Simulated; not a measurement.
# CO on a SiC(100) slab cut from the F-43m phase: a line through a two-coordinate scan, part 2 of 2

One line of a two-coordinate grid on CO on a SiC(100) slab cut from the F-43m phase (24 atoms of substrate and one adsorbate in a 2 × 2 cell): height of the CO axis above the plane of Si21 is varied, at distance C25-O26 = 1.571 Å.

DFT PBE, scalar-relativistic, plane waves, PAW. Earlier steps stand in the parts before.

### Step 9. The run at (1.571 Å, 3.00 Å)

The COD entry's cell or inner coordinates are ideal or old and differ from later refinements, so a difference from it is no clean test against experiment.

Contents of input.yaml:

```yaml
crystal:
  lattice:
    - [6.1934779796, 0.0, 0.0]
    - [0.0, 6.1934779796, 0.0]
    - [0.0, 0.0, 23.4699133999]
  atoms:
    - { symbol: C, position: [0.0, 0.25, 0.1704309655] }
    - { symbol: C, position: [0.0, 0.75, 0.1704309655] }
    - { symbol: C, position: [0.5, 0.25, 0.1704309655] }
    - { symbol: C, position: [0.5, 0.75, 0.1704309655] }
    - { symbol: Si, position: [0.25, 0.25, 0.2170805867] }
    - { symbol: Si, position: [0.25, 0.75, 0.2170805867] }
    - { symbol: Si, position: [0.75, 0.25, 0.2170805867] }
    - { symbol: Si, position: [0.75, 0.75, 0.2170805867] }
    - { symbol: C, position: [0.25, 0.0, 0.2637302078] }
    - { symbol: C, position: [0.25, 0.5, 0.2637302078] }
    - { symbol: C, position: [0.75, 0.0, 0.2637302078] }
    - { symbol: C, position: [0.75, 0.5, 0.2637302078] }
    - { symbol: Si, position: [0.0, 0.0, 0.3093160655] }
    - { symbol: Si, position: [0.0, 0.5, 0.3093160655] }
    - { symbol: Si, position: [0.5, 0.0, 0.3093160655] }
    - { symbol: Si, position: [0.5, 0.5, 0.3093160655] }
    - { symbol: C, position: [0.0, 0.25, 0.3562061165] }
    - { symbol: C, position: [0.0, 0.75, 0.3562061165] }
    - { symbol: C, position: [0.5, 0.25, 0.3562061165] }
    - { symbol: C, position: [0.5, 0.75, 0.3562061165] }
    - { symbol: Si, position: [0.25, 0.25, 0.4034916209] }
    - { symbol: Si, position: [0.25, 0.75, 0.4034916209] }
    - { symbol: Si, position: [0.75, 0.25, 0.4034916209] }
    - { symbol: Si, position: [0.75, 0.75, 0.4034916209] }
    - { symbol: C, position: [0.6231730374, 0.75, 0.531314845] }
    - { symbol: O, position: [0.8768269626, 0.75, 0.531314845] }
basis:
  ecutwfc: 420
kpoints:
  mp_grid: { grid: [5, 5, 1] }
hamiltonian:
  xc: pbe
  pseudopotentials: { kind: paw, paw: { folder: soft_1 } }
scf:
  occupations: { method: gaussian, width: 0.05 }
output:
  forces: true
  eigenvalues: true
  write_density: true
  write_potential: true
  elf: true
  volumetric_format: npy
efield:
  axis: 3
  dipole_correction: true
  ramp_width: 0.04
```

Started as:

```sh
dft run input.yaml --threads 2 --pin off --max-ram 6144MiB --backend cpu --events-out ev --progress --plain --runs-dir out
```

The log of the run:

```text
[... 47 lines left out ...]
SCF 1 converged in 19 iterations: F = -11433.992347 eV  dr2 = 9.49e-8
WARN: The output density's exchange-correlation potential varies sharply where the density is thin. Do not read a vacuum level from v_tot or v_xc, or from such a field of the output density. On a cell that repeats whose density bears no net charge and no dipole along the vacuum's axis use v_es (v_loc + v_h of the components); under efield.dipole_correction with no amplitude use v_es + v_field, which holds any external_charges[].barrier, or the levels of the report's work_function block, which leave it out; under a non-zero efield.amplitude the vacuum is tilted and has no level; on a cell that repeats and bears such a dipole with no correction it is tilted too, and efield.dipole_correction with no amplitude gives each side of its ramp a level where efield: is served; in a cell that repeats whose density bears a net charge (total_charge, or a fill off its count) it is curved and has none; of a slab under crystal.periodic whose density bears no net charge use v_es, which has a level on each side, short of where the two are joined; of another it falls or rises all the way out and has none; of a slab beside external_charges read slab_vacuum_level instead, which it has where they leave it neutral. The grid or the basis barely resolves most such structure, and the values can differ between equally converged runs; as a rule a tighter scf.convergence.dr2_threshold does not remove it. Where the density itself ripples (under the LDA too) a higher basis.ecutwfc lessens it. The files hold the spikes' plane waves up to the density's cutoff. Files: v_tot_of_output_density and the like, and their columns of v_z.tsv (output.write_potential); v_xc_of_output_density and the like, and their columns of v_comp_z.tsv (output.write_potential_components). Measured: with its Gaussian average of σ = 0.25 Å subtracted twice, the exchange-correlation potential is over 0.1 eV at 675 of the grid points where the equally averaged density (valence and model cores) is under 1e-3 e/Å³, and 0.477 eV at the most among them, at an averaged density of 9.6e-4 e/Å³. The input density's (outcome.potential() and, of a run that writes arrays, v_tot and v_xc) is over 0.1 eV, so measured, at 724 points of its own thin density, 0.479 eV at the most. See output.write_potential in the manual, Limitations
SCF converged after 19 iterations
Free energy (F): -11433.992347 eV
Harris-Foulkes:  -11433.992346 eV  (|F-HF|=3.40e-8)
Internal energy: -11433.967705 eV  (E = F + TS)
E sigma→0 (E₀):  -11433.980026 eV
Entropy (-TS):   -0.024641 eV (-0.948 meV/atom)
Fermi energy:    -1.655822 eV
Dipole field:    D = 0.060334 V/Å  (p = 0.300181 e·Å, saw-weighted, corrected)
Work function:   Φ+ = 5.9226 eV   Φ− = 7.3386 eV
Levels:          The Fermi level and band energies are counted from a zero that moves with the ramp; work functions are not
--- Per-component energies (eV) ---
  E_band       = -795.668285
  E_kinetic    = 1747.343541
  E_local      = -45299.313246  (includes V_loc(G=0)·N_el)
  E_nonlocal   = 627.459561
  E_hartree    = 21836.577261
  E_xc         = -1346.777581
  E_vxc        = -1399.472129  (∫ρ·V_xc dr)
  E_paw        = -7591.306941  (= ΣΔE_a)
  E_vpaw       = -151.047401  (= ΣTr[D̂ρ^β])
  E_aug_tail   = 0.001345  (compensation charges beyond the density's cutoff)
  E_efield     = 0.009056  (sawtooth field / dipole correction)
  E_vefield    = 6.185385  (∫n·V_field dr)
  E_ewald      = 18592.039299
  E_smearing   = -0.024641  (= −TS)
  E_closure    = -0.000000  (closes the sum)
  Σ components = -11433.992347   (vs F -11433.992347, Δ=0.00e0)
--- Forces (eV/Å), atoms counted from 1 ---
  atom   1  C      0.01024273     0.00000000     2.01578713
  atom   2  C     -0.00165003     0.00000000     2.01269905
  atom   3  C     -0.00878031     0.00000000     2.00928172
  atom   4  C      0.00111990     0.00000000     2.01423322
  atom   5  Si     0.00924222     0.00000000    -2.16445794
  atom   6  Si     0.00099409     0.00000000    -2.18108071
  atom   7  Si    -0.01184292     0.00000000    -2.17348892
  atom   8  Si    -0.00283977     0.00000000    -2.18134414
  atom   9  C     -0.00672619    -0.03378804     0.16513810
  atom  10  C     -0.00672619     0.03378804     0.16513810
  atom  11  C      0.00511285    -0.00918493     0.17104777
  atom  12  C      0.00511285     0.00918493     0.17104777
  atom  13  Si    -0.01850359     0.11156011    -0.03187469
  atom  14  Si    -0.01850359    -0.11156011    -0.03187469
  atom  15  Si     0.00325522     0.03243062    -0.00052881
  atom  16  Si     0.00325522    -0.03243062    -0.00052881
  atom  17  C      0.01789977     0.00000000    -0.04633740
  atom  18  C      0.02438696     0.00000000     0.19290122
  atom  19  C     -0.01356150     0.00000000    -0.02725447
  atom  20  C     -0.02378055     0.00000000     0.00029318
  atom  21  Si     0.01737857     0.00000000    -0.00940724
  atom  22  Si     0.12173496     0.00000000     0.06013173
  atom  23  Si    -0.04768699     0.00000000     0.00144084
  atom  24  Si    -0.31232430     0.00000000    -0.18213124
  atom  25  C     11.53870948     0.00000000    -0.35712893
  atom  26  O    -11.28544675     0.00000000     0.40823897
  max |Σ_I F_I| component: 7.21e-5 eV/Å
--- Band table (eV; the first three rows and the last of 9) ---
  k-point 0: bands = ["-20.0994", "-16.9058", "-15.0657", "-14.2993", "-14.2806", "-14.1880", "-14.1759", "-12.7006", "-12.5032", "-12.4652", "-12.3453", "-11.6007", "-10.5265", "-10.3919", "-10.2888", "-9.7717", "-9.6730", "-9.2027", "-9.1633", "-8.9399", "-8.8994", "-8.3708", "-8.0944", "-6.5276", "-6.4332", "-6.1614", "-6.0878", "-6.0538", "-5.7467", "-5.4579", "-5.2396", "-5.0970", "-4.9697", "-4.9490", "-4.8915", "-4.7921", "-4.5781", "-3.5863", "-3.4469", "-3.4356", "-3.4085", "-3.3327", "-3.2787", "-2.8313", "-2.7356", "-2.7011", "-2.6383", "-2.2808", "-2.2533", "-2.1302", "-2.0169", "-1.9011", "-1.8302", "-1.6977", "-1.4949", "-1.4579", "-1.0738", "-0.6372", "-0.5645", "0.0570", "0.2975", "0.5944", "1.4555", "2.0936", "2.2540", "2.5537", "2.9608", "3.1394", "3.5953", "3.7468", "3.8086", "3.9572", "3.9766", "4.0246", "4.1207", "4.3256", "4.3819", "4.4134", "4.5366"]
  k-point 1: bands = ["-20.0993", "-16.7815", "-15.0497", "-14.9568", "-14.1864", "-14.0672", "-13.8728", "-12.7968", "-12.7362", "-12.5612", "-12.2983", "-11.5206", "-10.6727", "-10.3281", "-10.2327", "-9.4082", "-9.3424", "-9.1028", "-8.9484", "-8.8663", "-8.8208", "-8.5842", "-8.0399", "-6.7301", "-6.6011", "-6.1841", "-5.9834", "-5.7970", "-5.7568", "-5.4298", "-5.3005", "-5.0914", "-5.0608", "-4.8621", "-4.8451", "-4.7943", "-4.5743", "-4.2052", "-4.0194", "-3.8123", "-3.7895", "-3.5307", "-3.1884", "-2.6973", "-2.6878", "-2.4101", "-2.3789", "-2.3456", "-2.2613", "-2.1009", "-2.0115", "-1.9002", "-1.8925", "-1.7978", "-1.3987", "-1.2743", "-0.8578", "-0.6476", "-0.4682", "-0.1979", "0.2448", "0.6820", "1.4315", "2.2365", "2.3022", "2.5220", "2.9639", "3.1177", "3.2725", "3.5544", "3.7870", "3.8715", "3.9716", "4.0658", "4.1691", "4.2940", "4.5175", "4.5549", "4.6879"]
  k-point 2: bands = ["-20.0993", "-16.4139", "-15.8202", "-14.6523", "-14.2091", "-13.8607", "-13.7509", "-13.3570", "-13.2677", "-12.2501", "-12.2073", "-11.2961", "-10.9796", "-10.3103", "-9.9035", "-9.3745", "-8.9715", "-8.9511", "-8.6618", "-8.6069", "-8.5923", "-8.1374", "-7.9513", "-7.4309", "-6.6453", "-6.3067", "-5.8467", "-5.7598", "-5.4722", "-5.4102", "-5.3060", "-5.1632", "-5.1460", "-5.1171", "-4.9855", "-4.8084", "-4.7505", "-4.6644", "-4.6114", "-4.4136", "-4.2302", "-3.3932", "-3.2316", "-2.6904", "-2.6688", "-2.6077", "-2.3738", "-2.2557", "-2.0412", "-2.0137", "-2.0095", "-1.8657", "-1.7180", "-1.2981", "-1.2647", "-0.8295", "-0.7024", "-0.6548", "-0.5945", "-0.4978", "0.1810", "0.7345", "0.8775", "1.5726", "2.0159", "2.0701", "2.4235", "3.4381", "3.6184", "3.6682", "3.7552", "3.8352", "4.3364", "4.3736", "4.4672", "4.6533", "4.7630", "4.8061", "5.0464"]
  k-point 8: bands = ["-20.0990", "-15.9243", "-15.3429", "-15.3320", "-14.7639", "-14.2291", "-13.7995", "-13.7811", "-13.3633", "-11.8355", "-11.8116", "-11.4486", "-11.4025", "-10.3245", "-9.2784", "-8.8650", "-8.7352", "-8.4921", "-8.2254", "-8.0511", "-7.9585", "-7.2489", "-7.2405", "-6.8203", "-6.5498", "-6.4918", "-6.4439", "-6.3100", "-6.2138", "-5.9290", "-5.8172", "-5.7189", "-5.4922", "-5.3031", "-5.1250", "-5.0165", "-4.9194", "-4.8051", "-4.7687", "-4.6679", "-4.5075", "-4.1160", "-3.7295", "-3.5912", "-3.4813", "-2.5477", "-2.4451", "-2.3394", "-2.2296", "-1.9721", "-1.8881", "-1.7684", "-1.6697", "-1.3568", "-1.1491", "-0.7454", "-0.6792", "-0.6654", "-0.6142", "-0.1295", "0.0668", "1.1128", "1.2701", "2.4450", "2.7126", "3.2127", "3.3953", "3.5724", "3.6627", "3.8294", "3.8881", "3.9937", "4.2085", "4.4036", "4.9084", "4.9387", "5.1706", "5.4381", "5.5613"]
```

Wall time 2.7 min (2 threads of Arm Neoverse N1, shared host); peak memory 1.4 GiB.

This gives work function 5.92 eV (top face), 7.34 eV (bottom face); dipole along +c 0.300 e·Å per cell.

Density in a lattice plane of the grid's cell (edges 6.19 and 23.47 Å, at 0.750 of the third edge), which holds C and Si and O.

Ten even steps from '0' (0.00 e/Å³) to '9' (2.55 e/Å³):
```
000000
000000
000000
000000
000000
000000
000000
000000
100139
000012
000000
111111
611611
000000
011011
322322
500500
000000
000000
000000
```
Columns run along the first of these edges and rows up along the second, over one cell in 6 and 20 even steps from the bottom left corner. Atoms in the plane (fractional): C at (0.00, 0.17), C at (0.50, 0.17), Si at (0.25, 0.22), Si at (0.75, 0.22), C at (0.00, 0.36), C at (0.50, 0.36), Si at (0.25, 0.40), Si at (0.75, 0.40), C at (0.62, 0.53), O at (0.88, 0.53).

ELF in the same plane.

Values, 12 rows by 6 columns:
```
0.00 0.00 0.00 0.00 0.00 0.00
0.00 0.00 0.00 0.00 0.00 0.00
0.00 0.00 0.00 0.00 0.00 0.00
0.00 0.00 0.00 0.00 0.00 0.00
0.32 0.00 0.12 0.80 0.40 0.41
0.61 0.01 0.02 0.89 0.66 0.73
0.29 0.51 0.51 0.28 0.50 0.50
0.66 0.35 0.35 0.67 0.35 0.35
0.11 0.33 0.33 0.12 0.33 0.33
0.07 0.81 0.80 0.12 0.80 0.81
0.22 0.02 0.02 0.22 0.02 0.02
0.00 0.00 0.00 0.00 0.00 0.00
```
Columns run along the first of these edges and rows up along the second, over one cell in 6 and 12 even steps from the bottom left corner. Atoms in the plane (fractional): C at (0.00, 0.17), C at (0.50, 0.17), Si at (0.25, 0.22), Si at (0.75, 0.22), C at (0.00, 0.36), C at (0.50, 0.36), Si at (0.25, 0.40), Si at (0.75, 0.40), C at (0.62, 0.53), O at (0.88, 0.53).

Both are smooth fields of the valence electrons: close to the nuclei they are not physical.

Maxima of ELF outside the ion cores: 0.99 beside C, off the lines to its neighbours, 0.9 Å from C; 0.96 beside Si, off the lines to its neighbours, 1.1 Å from Si; 0.95 on the C–Si line, 0.8 Å from C.

### Step 10. Point (1.571 Å, 3.60 Å)

Changes to input.yaml since step 9:

```diff
@@ -30,4 +30,4 @@
     - { symbol: Si, position: [0.75, 0.75, 0.4034916209] }
-    - { symbol: C, position: [0.6231730374, 0.75, 0.531314845] }
-    - { symbol: O, position: [0.8768269626, 0.75, 0.531314845] }
+    - { symbol: C, position: [0.6231730374, 0.75, 0.5568794898] }
+    - { symbol: O, position: [0.8768269626, 0.75, 0.5568794898] }
 basis:
@@ -44,6 +44,2 @@
   eigenvalues: true
-  write_density: true
-  write_potential: true
-  elf: true
-  volumetric_format: npy
 efield:
```

Started as:

```sh
dft run input.yaml --threads 2 --pin off --max-ram 6144MiB --backend cpu --events-out ev --progress --plain --runs-dir out
```

The log of the run, cut to the lines that bear on the results:

```text
Warning: RAYON_NUM_THREADS=2 ignored (pool sized by the plan → 2); use --threads N
[...]
[... 5 set-up lines as earlier in the session ...]
[...]
Crystal: 26 atoms, lattice volume = 900.286 Å³
Basis set: ecut = 420 eV, 17611 PW (Γ), exchange–correlation on 90×90×320 points (8 copies of the dense FFT grid, shifted against one another)
Bands: 79, of which v1, the nominal top of the filled ones, is band 53 counted from 1 (52 counted from 0)
[... 2 set-up lines as earlier in the session ...]
k-points: 9 of 25 (time reversal used)
[...]
SCF converged after 16 iterations
Free energy (F): -11434.008002 eV
[...]
E sigma→0 (E₀):  -11433.996246 eV
Entropy (-TS):   -0.023514 eV (-0.904 meV/atom)
Fermi energy:    -1.611220 eV
Dipole field:    D = 0.063574 V/Å  (p = 0.316299 e·Å, saw-weighted, corrected)
Work function:   Φ+ = 5.8433 eV   Φ− = 7.3354 eV
Levels:          The Fermi level and band energies are counted from a zero that moves with the ramp; work functions are not
[...]
--- Forces (eV/Å), atoms counted from 1 ---
  atom   1  C      0.00244333     0.00000000     2.01347995
  atom   2  C      0.00001417     0.00000000     2.01302776
  atom   3  C     -0.00220394     0.00000000     2.01145118
  atom   4  C     -0.00016420     0.00000000     2.01319477
  atom   5  Si     0.00296710     0.00000000    -2.16426728
  atom   6  Si     0.00062449     0.00000000    -2.16781498
  atom   7  Si    -0.00369787     0.00000000    -2.16605890
  atom   8  Si    -0.00101490     0.00000000    -2.16780679
[...]
--- Band table (eV; the first three rows and the last of 9) ---
[...]
```

Wall time 99 s (2 threads of Arm Neoverse N1, shared host); peak memory 1.3 GiB.

This gives work function 5.84 eV (top face), 7.34 eV (bottom face); dipole along +c 0.316 e·Å per cell.

### Step 11. The line in numbers

The summary covers parts 1 to 2.

```
height of the CO axis above the plane of Si21 (Å)  step  energy (eV)  slope (eV per Å)  work function of the top face (eV)  dipole moment (e·Å)
                                             1.44     3          1.0              −8.6                                6.17                0.245
                                             1.76     6          0.0               0.3                                6.13                0.258
                                             2.08     7         0.38               1.5                                6.00                0.287
                                             2.60     8          0.8               0.2                                5.91                0.303
                                             3.00     9          0.8              −0.1                                5.92                0.300
                                             3.60    10          0.8               0.0                                5.84                0.316
```

Energies count from the lowest point of the line. Slopes come from the forces (and the stress, where the cell changes), not from differences of energies.

```
                                       run  outcome
step 4, run with xc pbe96 (against step 3)  refused
```

The lowest point computed on the line is at 1.76 Å. The highest point computed, at 1.44 Å, lies 1.0 eV above the lowest. This is one cut through a surface in two coordinates; the map's lowest point lies off it. The runs have no spin polarisation; an open-shell atom or a torn bond's fragment regains its moment more than about 2.3 Å from its partners, so points where that holds lie too high, by up to some tenths of an eV; an intact closed-shell molecule is not affected. Spin polarisation is off in the runs that give these values; a magnetic solution could lie lower.
